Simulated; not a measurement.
**Ga2O3 (Ga2O3 at 52 GPa): checks on the settings of a gradient run**

Aim: follow the field gradients at the nuclei of Ga2O3 (Ga2O3 at 52 GPa) through further changes. The cell is a COD entry (perhaps calculated rather than measured) (listed for 52.0 GPa). Its positions were relaxed in an earlier run. Planned: a check of ecutwfc; a check of dispersion with chi_scale; a check of dr2_threshold with symmetry; a check of xc with ecutwfc.

Program: an electronic-structure code. Level of theory: DFT, PBE, plane-wave PAW, default files, scalar-relativistic, as far as a step names no other. These are calculated values, not measurements.

### Step 1. Starting point

Symmetry: Pbcn, No. 60, orthorhombic system. The conventional cell has a = 6.942 Å, b = 4.732 Å, c = 4.855 Å, α = 90.00°, β = 90.00°, γ = 90.00°. Around Ga (site symmetry 1) lie 6 O at 1.84 to 2.02 Å. O (site symmetry 1) is surrounded by 4 Ga at 1.85 to 2.02 Å. Around O (site symmetry 2) lie 4 Ga at 1.84 to 1.94 Å.

Structure file:

```
CELL_PARAMETERS angstrom
6.94200 0.00000 0.00000
0.00000 4.73200 0.00000
0.00000 0.00000 4.85500
ATOMIC_POSITIONS crystal
Ga 0.11724 0.75407 0.03473
Ga 0.61724 0.74593 0.96527
Ga 0.88276 0.75407 0.46527
Ga 0.38276 0.74593 0.53473
Ga 0.88276 0.24593 0.96527
Ga 0.38276 0.25407 0.03473
Ga 0.11724 0.24593 0.53473
Ga 0.61724 0.25407 0.46527
O 0.84730 0.60820 0.10338
O 0.34730 0.89180 0.89662
O 0.15270 0.60820 0.39662
O 0.65270 0.89180 0.60338
O 0.15270 0.39180 0.89662
O 0.65270 0.10820 0.10338
O 0.84730 0.39180 0.60338
O 0.34730 0.10820 0.39662
O 0.00000 0.05376 0.25000
O 0.50000 0.44624 0.75000
O 0.00000 0.94624 0.75000
O 0.50000 0.55376 0.25000
```

The earlier run gave: gap on the mesh 4.33 eV, largest force 0.019 eV/Å, pressure 65.3 GPa.

Site by site (atoms counted from 1):

| site | atoms | first shell | V_zz (10²¹ V/m²) | η | C_Q (MHz) |
| --- | --- | --- | --- | --- | --- |
| Ga | 1, 2, 3, 4, … | 6 O at 1.84–2.02 Å | 4.10 | 0.72 | 10.6 (⁷¹Ga) |
| O9 | 9, 10, 11, 12, … | 4 Ga at 1.85–2.02 Å; also 4 Ga at 2.91–3.29 Å | -4.99 | 0.24 | 3.09 (¹⁷O) |
| O17 | 17, 18, 19, 20 | 4 Ga at 1.84–1.94 Å; also 4 Ga at 3.01–3.33 Å | -2.45 | 0.14 | 1.51 (¹⁷O) |

C_Q = eQV_zz/h, which is 24.18 MHz for Q = 1 b and V_zz = 10²¹ V/m²; η = (V_xx − V_yy)/V_zz. Nuclear quadrupole moments: year-2017 set (Pyykkö).

### Step 2. A check on settings: basis.ecutwfc = 600 eV

File input.yaml:

```yaml
crystal:
  lattice:
    - [6.942, 0.0, 0.0]
    - [0.0, 4.732, 0.0]
    - [0.0, 0.0, 4.855]
  atoms:
    - { symbol: Ga, position: [0.1172431422, 0.7540731967, 0.0347316265] }
    - { symbol: Ga, position: [0.6172431422, 0.7459268033, 0.9652683735] }
    - { symbol: Ga, position: [0.8827568578, 0.7540731967, 0.4652683735] }
    - { symbol: Ga, position: [0.3827568578, 0.7459268033, 0.5347316265] }
    - { symbol: Ga, position: [0.8827568578, 0.2459268033, 0.9652683735] }
    - { symbol: Ga, position: [0.3827568578, 0.2540731967, 0.0347316265] }
    - { symbol: Ga, position: [0.1172431422, 0.2459268033, 0.5347316265] }
    - { symbol: Ga, position: [0.6172431422, 0.2540731967, 0.4652683735] }
    - { symbol: O, position: [0.8472982105, 0.6081997762, 0.1033779228] }
    - { symbol: O, position: [0.3472982105, 0.8918002238, 0.8966220772] }
    - { symbol: O, position: [0.1527017895, 0.6081997762, 0.3966220772] }
    - { symbol: O, position: [0.6527017895, 0.8918002238, 0.6033779228] }
    - { symbol: O, position: [0.1527017895, 0.3918002238, 0.8966220772] }
    - { symbol: O, position: [0.6527017895, 0.1081997762, 0.1033779228] }
    - { symbol: O, position: [0.8472982105, 0.3918002238, 0.6033779228] }
    - { symbol: O, position: [0.3472982105, 0.1081997762, 0.3966220772] }
    - { symbol: O, position: [0.0, 0.0537551376, 0.25] }
    - { symbol: O, position: [0.5, 0.4462448624, 0.75] }
    - { symbol: O, position: [0.0, 0.9462448624, 0.75] }
    - { symbol: O, position: [0.5, 0.5537551376, 0.25] }
kpoints:
  mp_grid: { grid: [3, 5, 5] }
scf:
  occupations: { method: fermi_dirac, width: 0.02 }
hamiltonian:
  xc: pbe
  pseudopotentials: { kind: paw }
output:
  forces: true
  stress: true
  populations: true
  efg:
    quadrupole_moments_barn: { Ga: 0.107, O: -0.02558 }
    contact_densities: true
  write_density: true
  write_potential: true
  elf: true
  volumetric_format: npy
basis:
  ecutwfc: "600 eV"
```

Command:

```
dft run input.yaml --threads 1 --pin off --max-ram 3072MiB --backend cpu --events-out ev --progress --plain --runs-dir out
```

Standard output:

```text
Warning: RAYON_NUM_THREADS=1 ignored (pool sized by the plan → 1); use --threads N
Engine: dft, aarch64-unknown-linux-gnu
Pseudopotentials: kind: paw
Pseudopotential: Ga, paw, valence charge 13, recommended cutoff 420 eV (normal), Ga.paw
Pseudopotential: O, paw, valence charge 6, recommended cutoff 420 eV (normal), O.paw
Functional definition: PBE
  parameter kappa = 0.804
  parameter beta = 0.06672455060314922
  exchange = pbe_x(kappa = kappa, mu = beta*pi^2/3)
  correlation = pbe_c(beta = beta)
Crystal: 20 atoms, lattice volume = 159.485 Å³
Basis set: ecut = 600 eV, 5335 PW (Γ), exchange–correlation on 120×80×80 points (8 copies of the dense FFT grid, shifted against one another)
Bands: 108, of which v1, the nominal top of the filled ones, is band 88 counted from 1 (87 counted from 0)
Symmetry: 8 space group operations
Space group: Pbcn (ITA 60), of the structure as read, at distance tolerance 5.4e-5 Å
k-points: 18 of 75
Non-local potential: Ga, projectors of the file, l = 0: 2, l = 1: 2, l = 2: 3, l = 3: 1
Non-local potential: O, projectors of the file, l = 0: 2, l = 1: 2, l = 2: 1
PAW form: soft (Blöchl's): semilocal exchange-correlation on the pseudo side does not see the compensation charge
PAW one-centre angular grid: Ga, 590 points (default); XC on 64 Gauss nodes
PAW one-centre angular grid: O, 110 points (default); XC on 64 Gauss nodes
Initial density: superposition of atomic densities (neutral atoms: chi_scale 0, normalization atom), corrected by the library's trained network
Initial wavefunctions: pseudopotential atomic-orbital guess
Functional: x = pbe(κ = 0.804, μ = 0.2195149727645171), c = pbe(β = 0.06672455060314922)
SCF iter   1: F=—  HF=-37072.470230 eV  |F-HF|=—  |Δ(HF+E_count)|=         —  Δρ=2.52e-3  dr2=5.27e-3  ethr=1.77e-3  ⟨swp⟩=5.8  Hψ=7455  notcnv=0  defer=38
preconditioner: auto → Resta (q_TF=auto, 2.773 Å⁻¹)  ε∞=5.0  [insulator: Δε(μ)=4.311 eV  Ē_g=19.580 eV  σ=0.020 eV  W_gap=1.00  n_scr=54 (ndim 8)  ℏωp=39.0 eV  f_vac=0.000  D(μ)=0.00/eV (n_scr^D=0)  ε∞_Penn≈5.0]
SCF iter   2: F=—  HF=-37072.468372 eV  |F-HF|=—  |Δ(HF+E_count)|=   1.86e-3  Δρ=1.26e-3  dr2=1.04e-3  ethr=2.99e-6  ⟨swp⟩=2.0  Hψ=3956  notcnv=0  defer=215
SCF iter   3: F=—  HF=-37072.469465 eV  |F-HF|=—  |Δ(HF+E_count)|=   1.09e-3  Δρ=6.32e-4  dr2=4.24e-4  ethr=5.93e-7  ⟨swp⟩=2.0  Hψ=3135  notcnv=0  defer=215
SCF iter   4: F=—  HF=-37072.469334 eV  |F-HF|=—  |Δ(HF+E_count)|=   1.30e-4  Δρ=1.24e-4  dr2=2.29e-5  ethr=2.41e-7  ⟨swp⟩=2.0  Hψ=3078  notcnv=0  defer=215
SCF iter   5: F=—  HF=-37072.469420 eV  |F-HF|=—  |Δ(HF+E_count)|=   8.59e-5  Δρ=6.06e-5  dr2=3.81e-6  ethr=1.30e-8  ⟨swp⟩=2.0  Hψ=3241  notcnv=0  defer=215
SCF iter   6: F=—  HF=-37072.469422 eV  |F-HF|=—  |Δ(HF+E_count)|=   2.03e-6  Δρ=2.91e-5  dr2=1.04e-6  ethr=2.16e-9  ⟨swp⟩=2.0  Hψ=3300  notcnv=0  defer=215
SCF iter   7: F=-37072.469422 eV  HF=-37072.469422 eV  |F-HF|=6.18e-9  |Δ(HF+E_count)|=   5.13e-8  Δρ=7.63e-6  dr2=5.57e-8  ethr=5.68e-11  ⟨swp⟩=12.9  Hψ=16200  notcnv=0
SCF 1 converged in 7 iterations: F = -37072.469422 eV  dr2 = 5.57e-8
SCF converged after 7 iterations
Free energy (F): -37072.469422 eV
Harris-Foulkes:  -37072.469422 eV  (|F-HF|=6.18e-9)
Internal energy: -37072.469422 eV  (E = F + TS)
E sigma→0 (E₀):  -37072.469422 eV
Fermi energy:    14.821943 eV
--- Per-component energies (eV) ---
  E_band       = 577.206490
  E_kinetic    = 3120.928624
  E_local      = -15050.065864  (includes V_loc(G=0)·N_el)
  E_nonlocal   = 4068.060613
  E_hartree    = 6962.091499
  E_xc         = -1449.510628
  E_vxc        = -1614.466082  (∫ρ·V_xc dr)
  E_paw        = -17903.072597  (= ΣΔE_a)
  E_vpaw       = -3871.456864  (= ΣTr[D̂ρ^β])
  E_aug_tail   = 0.007567  (compensation charges beyond the density's cutoff)
  E_ewald      = -16820.908636
  E_smearing   = -0.000000  (= −TS)
  E_closure    = 0.000000  (closes the sum)
  Σ components = -37072.469422   (vs F -37072.469422, Δ=0.00e0)
--- Forces (eV/Å), atoms counted from 1 ---
  atom   1  Ga     0.01241451    -0.01351703     0.00333374
  atom   2  Ga     0.01241451     0.01351703    -0.00333374
  atom   3  Ga    -0.01241451    -0.01351703    -0.00333374
  atom   4  Ga    -0.01241451     0.01351703     0.00333374
  atom   5  Ga    -0.01241451     0.01351703    -0.00333374
  atom   6  Ga    -0.01241451    -0.01351703     0.00333374
  atom   7  Ga     0.01241451     0.01351703     0.00333374
  atom   8  Ga     0.01241451    -0.01351703    -0.00333374
  atom   9  O      0.00219636    -0.00174379     0.00083585
  atom  10  O      0.00219636     0.00174379    -0.00083585
  atom  11  O     -0.00219636    -0.00174379    -0.00083585
  atom  12  O     -0.00219636     0.00174379     0.00083585
  atom  13  O     -0.00219636     0.00174379    -0.00083585
  atom  14  O     -0.00219636    -0.00174379     0.00083585
  atom  15  O      0.00219636     0.00174379     0.00083585
  atom  16  O      0.00219636    -0.00174379    -0.00083585
  atom  17  O     -0.00000000     0.00556450     0.00000000
  atom  18  O      0.00000000    -0.00556450     0.00000000
  atom  19  O      0.00000000    -0.00556450    -0.00000000
  atom  20  O     -0.00000000     0.00556450    -0.00000000
  max |Σ_I F_I| component: 3.04e-18 eV/Å
--- Stress (GPa, compression-positive) ---
       64.416158      -0.000000      -0.000000
       -0.000000      65.825106       0.000000
       -0.000000       0.000000      65.665038
  P = ⅓ Tr σ = 65.3021 GPa (653.021 kbar)
--- PAW observables at the nuclei: V_zz in 10²¹ V/m², potentials from the cell's mean, atoms counted from 1 ---
  atom   1  Ga V_zz =    +4.093300   η = 0.7238   by run symmetry: allowed   C_q = +10.5904 MHz
            electrostatic potential = -4139.027068 V   contact ρ = 187382.051359 e/Å³
  atom   2  Ga V_zz =    +4.093300   η = 0.7238   by run symmetry: allowed   C_q = +10.5904 MHz
            electrostatic potential = -4139.027068 V   contact ρ = 187382.051359 e/Å³
  atom   3  Ga V_zz =    +4.093300   η = 0.7238   by run symmetry: allowed   C_q = +10.5904 MHz
            electrostatic potential = -4139.027068 V   contact ρ = 187382.051359 e/Å³
  atom   4  Ga V_zz =    +4.093300   η = 0.7238   by run symmetry: allowed   C_q = +10.5904 MHz
            electrostatic potential = -4139.027068 V   contact ρ = 187382.051359 e/Å³
  atom   5  Ga V_zz =    +4.093300   η = 0.7238   by run symmetry: allowed   C_q = +10.5904 MHz
            electrostatic potential = -4139.027068 V   contact ρ = 187382.051359 e/Å³
  atom   6  Ga V_zz =    +4.093300   η = 0.7238   by run symmetry: allowed   C_q = +10.5904 MHz
            electrostatic potential = -4139.027068 V   contact ρ = 187382.051359 e/Å³
  atom   7  Ga V_zz =    +4.093300   η = 0.7238   by run symmetry: allowed   C_q = +10.5904 MHz
            electrostatic potential = -4139.027068 V   contact ρ = 187382.051359 e/Å³
  atom   8  Ga V_zz =    +4.093300   η = 0.7238   by run symmetry: allowed   C_q = +10.5904 MHz
            electrostatic potential = -4139.027068 V   contact ρ = 187382.051359 e/Å³
  atom   9  O  V_zz =    -5.005667   η = 0.2395   by run symmetry: allowed   C_q = +3.0961 MHz
            electrostatic potential = -630.530688 V   contact ρ = 2155.940007 e/Å³
  atom  10  O  V_zz =    -5.005667   η = 0.2395   by run symmetry: allowed   C_q = +3.0961 MHz
            electrostatic potential = -630.530688 V   contact ρ = 2155.940007 e/Å³
  atom  11  O  V_zz =    -5.005667   η = 0.2395   by run symmetry: allowed   C_q = +3.0961 MHz
            electrostatic potential = -630.530688 V   contact ρ = 2155.940007 e/Å³
  atom  12  O  V_zz =    -5.005667   η = 0.2395   by run symmetry: allowed   C_q = +3.0961 MHz
            electrostatic potential = -630.530688 V   contact ρ = 2155.940007 e/Å³
  atom  13  O  V_zz =    -5.005667   η = 0.2395   by run symmetry: allowed   C_q = +3.0961 MHz
            electrostatic potential = -630.530688 V   contact ρ = 2155.940007 e/Å³
  atom  14  O  V_zz =    -5.005667   η = 0.2395   by run symmetry: allowed   C_q = +3.0961 MHz
            electrostatic potential = -630.530688 V   contact ρ = 2155.940007 e/Å³
  atom  15  O  V_zz =    -5.005667   η = 0.2395   by run symmetry: allowed   C_q = +3.0961 MHz
            electrostatic potential = -630.530688 V   contact ρ = 2155.940007 e/Å³
  atom  16  O  V_zz =    -5.005667   η = 0.2395   by run symmetry: allowed   C_q = +3.0961 MHz
            electrostatic potential = -630.530688 V   contact ρ = 2155.940007 e/Å³
  atom  17  O  V_zz =    -2.452203   η = 0.1355   by run symmetry: allowed   C_q = +1.5167 MHz
            electrostatic potential = -630.887247 V   contact ρ = 2156.038201 e/Å³
  atom  18  O  V_zz =    -2.452203   η = 0.1355   by run symmetry: allowed   C_q = +1.5167 MHz
            electrostatic potential = -630.887247 V   contact ρ = 2156.038201 e/Å³
  atom  19  O  V_zz =    -2.452203   η = 0.1355   by run symmetry: allowed   C_q = +1.5167 MHz
            electrostatic potential = -630.887247 V   contact ρ = 2156.038201 e/Å³
  atom  20  O  V_zz =    -2.452203   η = 0.1355   by run symmetry: allowed   C_q = +1.5167 MHz
            electrostatic potential = -630.887247 V   contact ρ = 2156.038201 e/Å³
--- Band table (eV; the first three rows and the last of 18) ---
  k-point 0: bands = ["-7.9896", "-6.7238", "-5.9667", "-5.6379", "-5.5002", "-5.4381", "-5.3268", "-5.3031", "-5.0073", "-4.9635", "-4.9195", "-4.9140", "-0.2219", "-0.2153", "-0.2139", "-0.1159", "-0.0705", "-0.0661", "-0.0376", "-0.0367", "-0.0329", "0.0579", "0.0607", "0.0709", "0.0963", "0.0969", "0.1103", "0.1787", "0.2020", "0.2073", "0.2819", "0.3223", "0.3261", "0.3741", "0.3834", "0.3992", "0.4062", "0.4127", "0.4360", "0.4952", "0.5094", "0.5134", "0.5254", "0.5316", "0.5430", "0.7987", "0.8711", "0.9303", "0.9830", "1.4158", "1.6397", "1.6618", "4.7643", "5.0530", "5.5860", "5.7728", "6.4075", "6.5956", "6.6416", "7.3832", "7.3872", "7.6433", "7.7628", "7.9957", "8.0696", "8.2320", "8.3540", "9.3389", "9.4290", "9.6780", "10.0159", "10.3577", "10.4772", "10.6935", "10.8913", "11.2618", "11.6235", "11.8117", "11.9978", "12.0360", "12.1397", "12.2382", "12.3412", "12.3901", "12.4078", "12.4225", "12.4623", "12.4870", "16.9635", "20.2385", "20.4443", "20.8519", "20.8962", "21.3878", "22.2489", "22.3729", "22.6020", "23.0289", "23.4130", "23.5508", "23.8659", "23.9368", "24.6360", "24.8503", "25.0099", "25.1965", "25.2776", "25.8576"]
  k-point 1: bands = ["-7.8329", "-6.5915", "-6.0524", "-5.8882", "-5.4866", "-5.3556", "-5.3517", "-5.2455", "-5.1989", "-4.9963", "-4.9200", "-4.9196", "-0.2146", "-0.2085", "-0.2009", "-0.1150", "-0.0827", "-0.0352", "-0.0232", "-0.0206", "0.0150", "0.0413", "0.0486", "0.0527", "0.1094", "0.1227", "0.1424", "0.1542", "0.1660", "0.2420", "0.2583", "0.3184", "0.3211", "0.3871", "0.3964", "0.3976", "0.4097", "0.4110", "0.4395", "0.4491", "0.4642", "0.4975", "0.5118", "0.5421", "0.5675", "0.8077", "0.8681", "0.9032", "1.0133", "1.4246", "1.5255", "1.6058", "4.9645", "5.3227", "5.4815", "5.9963", "6.0359", "6.6421", "6.9522", "7.1597", "7.2907", "7.2951", "7.9943", "8.3369", "8.3907", "8.4415", "8.8917", "9.1126", "9.4764", "9.9789", "10.1686", "10.2394", "10.4454", "10.5270", "10.9477", "11.0237", "11.1231", "11.4786", "11.6558", "11.8225", "12.0538", "12.1300", "12.1678", "12.4018", "12.4183", "12.4632", "12.4711", "12.5891", "17.7057", "20.2287", "20.4595", "20.6679", "20.9128", "21.5754", "21.6741", "22.0707", "23.2649", "23.5280", "23.5639", "23.6078", "23.7345", "23.7536", "24.4129", "24.6807", "25.0568", "25.3875", "25.4728", "25.4784"]
  k-point 2: bands = ["-7.3874", "-6.7375", "-6.2224", "-5.7133", "-5.6871", "-5.4626", "-5.4180", "-5.3821", "-5.1359", "-5.0107", "-4.9695", "-4.9399", "-0.1910", "-0.1771", "-0.1340", "-0.1070", "-0.0858", "-0.0699", "-0.0686", "-0.0324", "0.0325", "0.0681", "0.0774", "0.1115", "0.1217", "0.1342", "0.1346", "0.1505", "0.2011", "0.2163", "0.2390", "0.2795", "0.3544", "0.3607", "0.3649", "0.3984", "0.4030", "0.4037", "0.4082", "0.4189", "0.5116", "0.5187", "0.5463", "0.5704", "0.6569", "0.6715", "0.7212", "0.9075", "1.1374", "1.4107", "1.4116", "1.4265", "5.2643", "5.4529", "5.4875", "5.9250", "6.1375", "6.5810", "7.1310", "7.4416", "7.5770", "7.8713", "8.0786", "8.5055", "8.5207", "8.6718", "8.9402", "9.2800", "9.3869", "9.6764", "9.8929", "9.9282", "10.2616", "10.4204", "11.0129", "11.0976", "11.1174", "11.4519", "11.4787", "11.5451", "11.6204", "11.7604", "12.0765", "12.1826", "12.2548", "12.4064", "12.6025", "12.6326", "19.1487", "19.8113", "20.2898", "20.5120", "20.9063", "21.0986", "21.8755", "22.0715", "23.4954", "23.7128", "23.8339", "23.9012", "24.1380", "24.2051", "24.4019", "24.7414", "24.8428", "24.9088", "25.0706", "25.3189"]
  k-point 17: bands = ["-6.6968", "-6.3144", "-6.2463", "-6.2130", "-5.7098", "-5.6850", "-5.6529", "-5.4244", "-5.1938", "-5.1090", "-5.0572", "-4.9645", "-0.1500", "-0.1383", "-0.1062", "-0.0565", "-0.0534", "-0.0467", "-0.0292", "-0.0079", "0.0100", "0.0349", "0.0448", "0.0677", "0.0986", "0.1069", "0.1191", "0.1323", "0.2056", "0.2092", "0.2330", "0.2554", "0.3396", "0.3464", "0.3709", "0.3748", "0.4023", "0.4214", "0.4281", "0.4406", "0.4701", "0.4780", "0.4903", "0.5159", "0.5415", "0.5570", "0.6003", "0.6074", "1.2388", "1.2540", "1.3406", "1.3829", "5.6410", "5.7786", "5.9706", "6.0549", "6.7401", "6.9549", "6.9569", "7.4877", "7.8768", "8.1166", "8.3055", "8.4428", "8.4746", "8.7749", "8.9605", "9.1862", "9.6655", "9.7040", "9.8669", "10.1006", "10.3789", "10.5167", "10.6675", "10.7212", "10.9075", "11.1787", "11.2506", "11.4199", "11.6465", "11.8138", "11.8877", "11.9926", "12.1900", "12.3793", "12.4789", "12.5575", "20.3736", "20.5305", "20.6684", "20.8685", "20.9795", "21.0910", "21.4235", "21.5785", "22.1262", "22.1957", "22.6800", "22.7172", "23.6575", "23.9765", "24.3930", "24.4248", "25.6550", "25.8177", "25.9780", "26.1832"]
--- Löwdin populations: 20 sites ---
  site symbol       q [e]
     0     Ga     11.9546
     1     Ga     11.9546
     2     Ga     11.9546
     3     Ga     11.9546
     4     Ga     11.9546
     5     Ga     11.9546
     6     Ga     11.9546
     7     Ga     11.9546
     8      O      6.6490
     9      O      6.6490
    10      O      6.6490
    11      O      6.6490
    12      O      6.6490
    13      O      6.6490
    14      O      6.6490
    15      O      6.6490
    16      O      6.6523
    17      O      6.6523
    18      O      6.6523
    19      O      6.6523
  spilling = 0.003194 (of n_electrons = 176.000000)
```

Run time: 51 s. Hardware: 1 thread of Arm Neoverse V2, shared host; peak memory 0.75 GiB.

At the end: gap on the mesh 4.33 eV, largest force 0.019 eV/Å, pressure 65.3 GPa.

Beside the values of step 1 (V_zz in 10²¹ V/m²):

```tsv
site	atoms	V_zz, PBE relaxed	V_zz, ecutwfc 600 eV	η, PBE relaxed	η, ecutwfc 600 eV
Ga	1, 2, 3, …	4.10	4.09	0.72	0.72
O9	9, 10, 11, …	-4.99	-5.01	0.24	0.24
O17	17, 18, 19, …	-2.45	-2.45	0.14	0.14
```

The sizes of the gradients above 0.15 moved by 0.2 % in the median, 0.3 % at the site that moves most (small gradients counted from 0.15; O9, -4.991 to -5.006). The free energy moved by -5.3 meV/atom.

Density in a lattice plane of the grid's cell (edges 6.94 and 4.86 Å, at 0.246 of the third edge), which holds Ga.

Ten even steps from '0' (0.09 e/Å³) to '9' (34.17 e/Å³):
```
000000000100000000003850
000000000000000000000100
000000000000000000000000
000000000000000000000000
000000000000000000000000
015930000000000100000000
015930000000005930000000
000100000000005930000000
000000000000000000000000
000000000000000000000000
000000000000000000000000
000000000100000000000000
000000003950000000000100
000000003950000000003961
```
Columns run along the first of these edges and rows up along the second, over one cell in 24 and 14 even steps from the bottom left corner. Atoms in the plane (fractional): Ga at (0.88, 0.97), Ga at (0.38, 0.03), Ga at (0.12, 0.53), Ga at (0.62, 0.47).

ELF in the same plane.

Ten even steps from ' ' (0.02) to '@' (0.79):
```
..--##@@@@%%==::..  ..........::==--::..        
..--##%%@@%%++......::::--::..    ........    ..
....--******--..  ..--++**++::      ..::::::....
......::::::..      ::++**++--..  ..--**##**--..
....    ..::..        ::--::::::....++%%@@@@##--
..        ..::--==--..........  ..::==%%@@@@##--
..        ..--##%%%%++::....      ..--**%%##++::
......  ..::++@@@@@@%%--....      ..::----::....
--::::::..::++%%@@@@##--......  ..::..      ..::
##**--..  ..--**##**==........::::::..    ..--**
##++--..    ..::::::::......==**##**--..  ..--**
--::..      ..::..  ......--##@@@@%%++::....::--
......::----::..        ..--%%@@@@@@++::..  ....
..::++%%%%**--..        ..::++%%@@##--..        
```
Columns run along the first of these edges and rows up along the second, over one cell in 24 and 14 even steps from the bottom left corner. Atoms in the plane (fractional): Ga at (0.88, 0.97), Ga at (0.38, 0.03), Ga at (0.12, 0.53), Ga at (0.62, 0.47).

Both are smooth fields of the valence electrons: close to the nuclei they are not physical.

The highest ELF values outside the cores: 0.85 on the O–Ga line, 0.7 Å from O; 0.85 in the shell around O, 0.6 Å from O.

(Continued in part 2 of 4.)
